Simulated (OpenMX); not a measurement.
TiRh in OpenMX: convergence with ElectronicTemperature

TiRh:

```
Rh Ti
1.0
     2.98800    0.00000    0.00000
     0.00000    2.98800    0.00000
     0.00000    0.00000    3.35000
Rh Ti
1 1
Direct
  0.98822 0.00178 0.00512
  0.49388 0.50462 0.50290
```

The cell isn't the ideal one: atoms moved at random, drawn with an rms of 0.05 Å.

| Property | Result |
| --- | --- |
| Program | OpenMX 3.8.5 |
| Task | convergence study |
| Functional | LDA |
| Potentials or basis | OpenMX 2013 LDA set, Rh7.0-s3p2d1, Ti7.0-s2p2d1, grid cutoff 400 Ry |
| k mesh | 7 × 7 × 7 |
| Occupations | fermi-dirac, width 0.25852 eV |
| Spin | no spin polarisation |

These are the settings of the first run; the series varies ElectronicTemperature, with any setting tied to it.

Hardware: 1 thread of Intel(R) Xeon(R) Platinum 8259CL CPU @ 2.50GHz (Skylake/Cascade Lake), with other jobs on the host.

```csv
ElectronicTemperature,"energy less the tightest run, at zero smearing (meV/atom)",pressure (GPa),largest force (eV/Å),SCF cycles,CPU time (s),peak memory (GiB)
3000 K,-5.20,-7.97,0.074,17,160,0.6
2000 K,-1.12,-8.75,0.074,18,160,0.6
1200 K,0.04,-9.20,0.075,18,160,0.6
800 K,-0.11,-9.37,0.077,18,160,0.6
500 K,-0.41,-9.47,0.079,16,150,0.6
300 K,-0.38,-9.51,0.080,17,160,0.6
150 K,-0.13,-9.54,0.081,18,170,0.6
75 K,0.00,-9.57,0.082,19,170,0.6
```

Against the tightest run, the energy stays within 1 meV/atom from 1200 K on; the pressure stays within 0.1 GPa from 300 K on; the largest force stays within 0.005 eV/Å from 800 K on. The tightest run that finished is the yardstick and may itself not be fully converged.

Caveat, for the tightest run too: the transition metal has a single d function, too few for pressures, volumes and moments; the basis of atomic orbitals isn't converged, which shifts pressures, moduli and gaps.
